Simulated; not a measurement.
# MnGe: a trial structure relaxed, part 2 of 2

Aim: relax MnGe from this start, structure listed in a database for this formula (P2_13, No. 198), and see where it ends.

DFT PBE, scalar-relativistic, plane waves, PAW. The steps go on from the part before.

## 3. Full relaxation

Input file input.yaml:

```yaml
crystal:
  lattice:
    - [4.72500306, 0.0, 0.0]
    - [0.0, 4.72500306, 0.0]
    - [0.0, 0.0, 4.72500306]
  atoms:
    - { symbol: Mn, position: [0.63711182, 0.13711182, 0.36288818], spin: 2.26 }
    - { symbol: Mn, position: [0.13711182, 0.36288818, 0.63711182], spin: 2.26 }
    - { symbol: Mn, position: [0.36288818, 0.63711182, 0.13711182], spin: 2.26 }
    - { symbol: Mn, position: [0.86288818, 0.86288818, 0.86288818], spin: 2.26 }
    - { symbol: Ge, position: [0.34236337, 0.84236337, 0.65763663] }
    - { symbol: Ge, position: [0.84236337, 0.65763663, 0.34236337] }
    - { symbol: Ge, position: [0.65763663, 0.34236337, 0.84236337] }
    - { symbol: Ge, position: [0.15763663, 0.15763663, 0.15763663] }
basis:
  ecutwfc: 420
kpoints:
  mp_grid: { grid: [8, 8, 8] }
hamiltonian:
  xc: pbe
scf:
  occupations: { method: gaussian, width: 0.1 }
output:
  forces: true
  stress: true
  eigenvalues: true
  populations: true
magnetization:
  spin_polarized: true
relax:
  adjacent_minimum: "off"
  f_tol: 0.01
  max_steps: 80
  cell: { stress_tol: 0.05 }
```

Launch:

```console
dft run input.yaml --threads 1 --pin off --max-ram 2560MiB --backend cpu --events-out ev --progress --plain --runs-dir out
```

Standard output:

```text
Warning: RAYON_NUM_THREADS=1 ignored (pool sized by the plan → 1); use --threads N
Engine: dft, aarch64-unknown-linux-gnu
Pseudopotentials: kind: paw
Pseudopotential: Mn, paw, valence charge 15, recommended cutoff 420 eV (normal), Mn.paw
Pseudopotential: Ge, paw, valence charge 14, recommended cutoff 420 eV (normal), Ge.paw
Functional definition: PBE
  parameter kappa = 0.804
  parameter beta = 0.06672455060314922
  exchange = pbe_x(kappa = kappa, mu = beta*pi^2/3)
  correlation = pbe_c(beta = beta)
Crystal: 8 atoms, lattice volume = 105.489 Å³
Basis set: ecut = 420 eV, 2103 PW (Γ), exchange–correlation on 64×64×64 points (8 copies of the dense FFT grid, shifted against one another)
Bands: 76, of which v1, the nominal top of the filled ones, is band 58 counted from 1 (57 counted from 0)
Symmetry: 12 space group operations
Space group: P213 (ITA 198), of the structure as read, at distance tolerance 4.7e-5 Å
Magnetic group: BNS 198.9 (UNI 1511), of the structure as read, at distance tolerance 4.7e-5 Å
k-points: 45 of 512 (time reversal used)
Non-local potential: Mn, projectors of the file, l = 0: 3, l = 1: 2, l = 2: 3, l = 3: 1
Non-local potential: Ge, projectors of the file, l = 0: 2, l = 1: 2, l = 2: 3, l = 3: 1
PAW form: soft (Blöchl's): semilocal exchange-correlation on the pseudo side does not see the compensation charge
PAW one-centre angular grid: Mn, 590 points (default); XC on 64 Gauss nodes
PAW one-centre angular grid: Ge, 590 points (default); XC on 64 Gauss nodes
Initial density: superposition of atomic densities (chi_scale 0.1, normalization cell)
Starting moments: Σ|m| = 9.04 μB on 4 of 8 sites
Initial wavefunctions: pseudopotential atomic-orbital guess
Functional: x = pbe(κ = 0.804, μ = 0.2195149727645171), c = pbe(β = 0.06672455060314922)
iter 1 solved again at ethr=2.96e-3 eV; its pass at ethr=3.10e-3 eV (dr2=3.43e0 eV) is discarded
SCF iter   1: F=—  HF=-32773.896026 eV  |F-HF|=—  |Δ(HF+E_count)|=         —  Δρ=3.41e-2 (↑3.36e-2 ↓3.41e-2)  dr2=3.44e0  dr2_m=8.08e-2  M=7.722 μB ∫|m|=8.828 μB  β_m=0.30  ethr=2.96e-3  ⟨swp⟩=1.6  Hψ=28593  notcnv=0
Mixer restart at iter 1: flushing history
preconditioner: auto → Kerker (q_TF=auto, 2.772 Å⁻¹)  [metal: Δε(μ)=0.019 eV  Ē_g=17.091 eV  σ=0.100 eV  W_gap=0.10  n_scr=32 (ndim 8)  ℏωp=33.1 eV  f_vac=0.000  D(μ)=4.45/eV (n_scr^D=32)]
spin=Collinear: Kerker preconditioning applied to the charge; magnetization (m = ρ↑ − ρ↓) channel mixes plain (no charge-response kernel on spin).
SCF iter   2: F=—  HF=-32772.673787 eV  |F-HF|=—  |Δ(HF+E_count)|=    1.22e0  Δρ=1.67e-2 (↑1.64e-2 ↓1.67e-2)  dr2=8.32e-1  dr2_m=8.13e-2  M=7.897 μB ∫|m|=9.092 μB  β_m=0.34  ethr=2.96e-3  ⟨swp⟩=2.0  Hψ=9438  notcnv=0
SCF iter   3: F=—  HF=-32773.966639 eV  |F-HF|=—  |Δ(HF+E_count)|=    1.29e0  Δρ=1.81e-2 (↑1.81e-2 ↓1.16e-2)  dr2=9.52e-1  dr2_m=5.78e-2  M=7.928 μB ∫|m|=9.191 μB  β_m=0.45  ethr=7.18e-4  ⟨swp⟩=2.0  Hψ=8752  notcnv=0  defer=746
SCF iter   4: F=—  HF=-32775.911616 eV  |F-HF|=—  |Δ(HF+E_count)|=    1.94e0  Δρ=9.13e-3 (↑9.13e-3 ↓6.55e-3)  dr2=4.28e-1  dr2_m=8.64e-3  M=7.886 μB ∫|m|=9.244 μB  β_m=0.74  ethr=7.18e-4  ⟨swp⟩=2.3  Hψ=9729  notcnv=0  defer=746
SCF iter   5: F=—  HF=-32776.070069 eV  |F-HF|=—  |Δ(HF+E_count)|=   1.58e-1  Δρ=7.82e-3 (↑7.82e-3 ↓4.84e-3)  dr2=1.22e-1  dr2_m=2.30e-3  M=7.814 μB ∫|m|=9.263 μB  β_m=0.87  ethr=3.69e-4  ⟨swp⟩=2.2  Hψ=10794  notcnv=0  defer=744
SCF iter   6: F=—  HF=-32776.138295 eV  |F-HF|=—  |Δ(HF+E_count)|=         —  Δρ=4.87e-3 (↑4.87e-3 ↓2.61e-3)  dr2=4.56e-2  dr2_m=1.35e-3  M=7.815 μB ∫|m|=9.254 μB  β_m=0.87  ethr=1.05e-4  ⟨swp⟩=2.7  Hψ=10745  notcnv=0  defer=744
Mixer restart at iter 6: flushing history
SCF iter   7: F=—  HF=-32776.152407 eV  |F-HF|=—  |Δ(HF+E_count)|=   1.41e-2  Δρ=4.84e-3 (↑4.84e-3 ↓1.06e-3)  dr2=1.34e-2  dr2_m=5.58e-3  M=7.906 μB ∫|m|=9.371 μB  β_m=0.68  ethr=3.93e-5  ⟨swp⟩=2.0  Hψ=12576  notcnv=0  defer=744
SCF iter   8: F=—  HF=-32776.142768 eV  |F-HF|=—  |Δ(HF+E_count)|=   9.64e-3  Δρ=7.19e-4 (↑7.04e-4 ↓7.19e-4)  dr2=7.61e-4  dr2_m=3.47e-4  M=7.876 μB ∫|m|=9.332 μB  β_m=0.84  ethr=1.16e-5  ⟨swp⟩=2.0  Hψ=13028  notcnv=0  defer=747
SCF iter   9: F=—  HF=-32776.142620 eV  |F-HF|=—  |Δ(HF+E_count)|=   1.47e-4  Δρ=1.03e-3 (↑1.03e-3 ↓3.00e-4)  dr2=1.08e-3  dr2_m=1.51e-4  M=7.887 μB ∫|m|=9.349 μB  β_m=0.84  ethr=6.56e-7  ⟨swp⟩=2.1  Hψ=12018  notcnv=0  defer=747
SCF iter  10: F=—  HF=-32776.142417 eV  |F-HF|=—  |Δ(HF+E_count)|=   2.03e-4  Δρ=4.94e-4 (↑4.94e-4 ↓1.89e-4)  dr2=3.34e-4  dr2_m=2.46e-5  M=7.883 μB ∫|m|=9.345 μB  β_m=0.88  ethr=6.56e-7  ⟨swp⟩=2.0  Hψ=10783  notcnv=0  defer=747
SCF iter  11: F=—  HF=-32776.142384 eV  |F-HF|=—  |Δ(HF+E_count)|=   3.26e-5  Δρ=1.90e-5 (↑1.90e-5 ↓1.80e-5)  dr2=9.04e-7  dr2_m=1.77e-7  M=7.879 μB ∫|m|=9.339 μB  β_m=0.94  ethr=2.88e-7  ⟨swp⟩=3.0  Hψ=12294  notcnv=0  defer=747
SCF iter  12: F=—  HF=-32776.142381 eV  |F-HF|=—  |Δ(HF+E_count)|=   3.89e-6  Δρ=1.09e-5 (↑1.09e-5 ↓1.04e-5)  dr2=4.65e-7  dr2_m=3.44e-10  M=7.879 μB ∫|m|=9.340 μB  β_m=0.91  ethr=7.79e-10  ⟨swp⟩=2.0  Hψ=10709  notcnv=0  defer=747
SCF iter  13: F=—  HF=-32776.142381 eV  |F-HF|=—  |Δ(HF+E_count)|=   5.53e-8  Δρ=3.36e-6 (↑3.36e-6 ↓3.30e-6)  dr2=4.79e-8  dr2_m=4.10e-11  M=7.879 μB ∫|m|=9.339 μB  β_m=0.95  ethr=4.01e-10  ⟨swp⟩=2.0  Hψ=7977  notcnv=0  defer=747
SCF iter  14: F=-32776.142381 eV  HF=-32776.142381 eV  |F-HF|=2.24e-9  |Δ(HF+E_count)|=   4.69e-9  Δρ=7.86e-7 (↑7.86e-7 ↓7.13e-7)  dr2=2.54e-9  dr2_m=3.11e-12  M=7.879 μB ∫|m|=9.339 μB  ethr=4.13e-11  ⟨swp⟩=7.0  Hψ=26902  notcnv=0
SCF 1 converged in 14 iterations: F = -32776.142381 eV  dr2 = 2.54e-9
relax step   1: F+E_penalty+E_count = -32776.14238066 eV  Δ(F+E_penalty+E_count) = +0.000e0 eV  max|allowed force component| = 5.238e-2 eV/Å  Δτ_max = 0.0000 Å  P = +3.099 GPa  Ω = 105.489 Å³  (14 SCF iters, dr2 threshold 1.00e-7 eV, accepted)
[... 17 lines left out ...]
relax step   2: F+E_penalty+E_count = -32776.16251783 eV  Δ(F+E_penalty+E_count) = -2.014e-2 eV  max|allowed force component| = 2.573e-2 eV/Å  Δτ_max = 0.0052 Å  P = +0.599 GPa  Ω = 107.273 Å³  energy of the carried Pulay correction = -6.393e-4 eV  (9 SCF iters, dr2 threshold 8.00e-7 eV, accepted)
[... 13 lines left out ...]
relax step   3: F+E_penalty+E_count = -32776.16341456 eV  Δ(F+E_penalty+E_count) = -8.967e-4 eV  max|allowed force component| = 6.262e-3 eV/Å  Δτ_max = 0.0024 Å  P = +0.010 GPa  Ω = 107.685 Å³  energy of the carried Pulay correction = -7.854e-4 eV  (8 SCF iters, dr2 threshold 8.00e-7 eV, accepted)
[... 15 lines left out ...]
relax step   4: F+E_penalty+E_count = -32776.16415480 eV  Δ(F+E_penalty+E_count) = -7.402e-4 eV  max|allowed force component| = 6.247e-3 eV/Å  Δτ_max = 0.0000 Å  P = +0.010 GPa  Ω = 107.685 Å³  stress off target by 1.03e-2 GPa  SCF on the basis re-selected at this cell (its energy is not comparable with the rows above)  (10 SCF iters)
basis re-selected at this cell: Δ(F+E_penalty+E_count) = -7.402e-4 eV, ΔP = -0.000 GPa vs the last step (what re-selecting the basis moved, of the pressure what is left beyond the Pulay correction that the steps carried, after the strain that the cell walked since its last selection, with what the two solves' SCF thresholds leave and, on support functions, any second-order correction that the steps lacked; it is no measure of the basis error at this ecutwfc). This SCF's stress stands 1.03e-2 GPa from its target on what of the cell is left free (relax.cell.stress_tol is 5.00e-2 GPa) and its largest allowed force component is 6.25e-3 eV/Å (relax.f_tol is 1.00e-2 eV/Å): within both
SCF converged after 10 iterations
Magnetization: 8.0027 μB (62.0014 up, 53.9986 down)
Absolute magnetization: 9.5494 μB (∫|ρ↑−ρ↓|, with the PAW one-centre terms)
Spin contamination: 0.2821 ħ² per cell (⟨S²⟩ above its minimum at these occupations)
Per-site moments (μB) at R_I (Å): [(2.101996006069601, 0.998027342719808), (2.1019960060696024, 0.9980273427198082), (2.101996006069603, 0.998027342719808), (2.1019960060696015, 0.9980273427198085), (-0.0989062179985955, 0.998027342719808), (-0.09890621799859596, 0.9980273427198082), (-0.09890621799859513, 0.998027342719808), (-0.09890621799859568, 0.9980273427198085)]
Free energy (F): -32776.164155 eV
Harris-Foulkes:  -32776.164155 eV  (|F-HF|=0.00e0)
Internal energy: -32776.148596 eV  (E = F + TS)
E sigma→0 (E₀):  -32776.156375 eV
Entropy (-TS):   -0.015559 eV (-1.945 meV/atom)
Fermi energy:    16.153821 eV
--- Per-component energies (eV) ---
  E_band       = -1039.533351
  E_kinetic    = 1683.265566
  E_local      = -14795.327296  (includes V_loc(G=0)·N_el)
  E_nonlocal   = 2646.304051
  E_hartree    = 6368.015100
  E_xc         = -763.720339
  E_vxc        = -849.966020  (∫ρ·V_xc dr)
  E_paw        = -13287.387106  (= ΣΔE_a)
  E_vpaw       = -2459.840918  (= ΣTr[D̂ρ^β])
  E_aug_tail   = 0.001265  (compensation charges beyond the density's cutoff)
  E_ewald      = -14627.299837
  E_smearing   = -0.015559  (= −TS)
  E_closure    = 0.000000  (closes the sum)
  Σ components = -32776.164155   (vs F -32776.164155, Δ=0.00e0)
--- Forces (eV/Å), atoms counted from 1 ---
  atom   1  Mn     0.00189519     0.00189519    -0.00189519
  atom   2  Mn     0.00189519    -0.00189519     0.00189519
  atom   3  Mn    -0.00189519     0.00189519     0.00189519
  atom   4  Mn    -0.00189519    -0.00189519    -0.00189519
  atom   5  Ge     0.00624708     0.00624708    -0.00624708
  atom   6  Ge     0.00624708    -0.00624708     0.00624708
  atom   7  Ge    -0.00624708     0.00624708     0.00624708
  atom   8  Ge    -0.00624708    -0.00624708    -0.00624708
  max |Σ_I F_I| component: 1.34e-16 eV/Å
--- Stress (GPa, compression-positive) ---
        0.010270      -0.000000       0.000000
       -0.000000       0.010270       0.000000
        0.000000       0.000000       0.010270
  P = ⅓ Tr σ = 0.0103 GPa (0.103 kbar)
--- Band table (eV; the first three rows and the last of 90) ---
  k-point 0 ↑: bands = ["-63.9050", "-63.8921", "-63.8921", "-63.8921", "-32.7228", "-32.7228", "-32.7228", "-32.6756", "-32.6750", "-32.6750", "-32.6750", "-32.6339", "-32.6339", "-32.6164", "-32.6164", "-32.6164", "-8.3377", "-8.3377", "-8.3377", "-8.3078", "-8.3078", "-8.3078", "-8.2905", "-8.2905", "-8.2905", "-8.2716", "-8.2716", "-8.2695", "-8.2487", "-8.2487", "-8.2487", "-8.2375", "-8.2375", "-8.2258", "-8.2258", "-8.2258", "3.2852", "7.8558", "7.8558", "7.8558", "11.4206", "11.4206", "11.4206", "12.6913", "12.6913", "12.6913", "13.0534", "13.4087", "13.4087", "13.6062", "13.6062", "13.6062", "14.2251", "14.2251", "14.2251", "15.3284", "15.3284", "15.3299", "15.3299", "15.3299", "15.9898", "15.9898", "15.9898", "17.8725", "17.8725", "17.8725", "19.0478", "19.0478", "19.6467", "19.6467", "19.6467", "21.0018", "22.5425", "22.5425", "22.5425", "24.0604"]
[... 3 lines left out ...]
--- Relaxed structure (3 steps of the walk, 3 accepted, 1 SCFs on fresh bases) ---
  F+E_penalty+E_count = -32776.16415480 eV   max|allowed force component| = 6.247e-3 eV/Å   (the final SCF, on the basis selected at the relaxed cell)
  cell:  # Å, volume = 107.6851 Å³
    - [4.7575706803855455, -1.79753461476142e-33, 7.7037197775489426e-34]
    - [-1.5407439555097885e-33, 4.7575706803855455, 2.5679065925163143e-34]
    - [1.0271626370065257e-33, 2.5679065925163143e-34, 4.7575706803855455]
  atoms:
    - { symbol: Mn, position: [0.6364825752637727, 0.13648257526377278, 0.3635174247362273] }
    - { symbol: Mn, position: [0.13648257526377278, 0.3635174247362273, 0.6364825752637727] }
    - { symbol: Mn, position: [0.3635174247362273, 0.6364825752637727, 0.13648257526377278] }
    - { symbol: Mn, position: [0.8635174247362272, 0.8635174247362272, 0.8635174247362272] }
    - { symbol: Ge, position: [0.3428713804103509, 0.8428713804103508, 0.6571286195896492] }
    - { symbol: Ge, position: [0.8428713804103508, 0.6571286195896492, 0.3428713804103509] }
    - { symbol: Ge, position: [0.6571286195896492, 0.3428713804103509, 0.8428713804103508] }
    - { symbol: Ge, position: [0.1571286195896492, 0.1571286195896492, 0.1571286195896492] }
--- Löwdin populations: 8 sites ---
  site symbol       q [e]    m [muB]
     0     Mn     14.5243     2.2575
     1     Mn     14.5243     2.2575
     2     Mn     14.5243     2.2575
     3     Mn     14.5243     2.2575
     4     Ge     14.3079    -0.2403
     5     Ge     14.3079    -0.2403
     6     Ge     14.3079    -0.2403
     7     Ge     14.3079    -0.2403
  spilling = 0.005786 (of n_electrons = 116.000000)
```

Wall time 6.5 min (1 thread of Arm Neoverse V2, shared host); peak memory 0.76 GiB.

Relaxation path:

```
step  E - E(step 1) (eV/cell)  largest force component (eV/Å)  pressure (GPa)  volume (Å³)
   1                   0.0000                          0.0524            3.10       105.49
   2                  -0.0201                          0.0257            0.60       107.27
   3                  -0.0210                          0.0063            0.01       107.69
   4                  -0.0218                          0.0062            0.01       107.69
```

Step 1 is the start. Step 4 repeats the geometry before it on a plane-wave basis chosen anew for that cell, so its energy need not be comparable with the rows above.

|  | before | after | change |
| --- | --- | --- | --- |
| a (Å) | 4.725 | 4.758 | +0.7 % |
| b (Å) | 4.725 | 4.758 | +0.7 % |
| c (Å) | 4.725 | 4.758 | +0.7 % |
| volume (Å³/atom) | 13.19 | 13.46 | +2.1 % |
| shortest distance (Å) | 2.412 | 2.419 | +0.3 % |
| space group (0.01 Å) | P2_13 | P2_13 | same |

Forces and stress were held to the start's 12 operations: a distortion of lower symmetry was not tested.

By site:

```
atom  moment in the atom's sphere (μB)  Löwdin electrons
 Mn1                              2.10             14.52
 Mn2                              2.10             14.52
 Mn3                              2.10             14.52
 Mn4                              2.10             14.52
 Ge5                             -0.10             14.31
 Ge6                             -0.10             14.31
 Ge7                             -0.10             14.31
 Ge8                             -0.10             14.31
```

The Löwdin counts miss 0.67 of the 116 electrons, which the atomic orbitals do not span, so they are no charges.

## 4. Results

What follows sums up all 2 parts. Changes of volume or cell count from the first structure of part 1.

Formation energies count from the elements, computed with the same settings in runs not shown here.

| quantity | value |
| --- | --- |
| cell | a = 4.758 Å, b = 4.758 Å, c = 4.758 Å, α = 90.00°, β = 90.00°, γ = 90.00° |
| space group | P2_13 (No. 198) |
| volume | 13.46 Å³/atom |
| gap on the mesh | none (metal) |
| formation energy from the elements | -0.099 eV/atom |
| largest moment | 2.10 μB |

**Reading.** The space group stayed P2_13, and from the first guess the volume went from 13.19 to 13.46 Å³/atom. With -0.10 eV/atom it lies under the elements, which doesn't yet make it stable against other compounds of them.
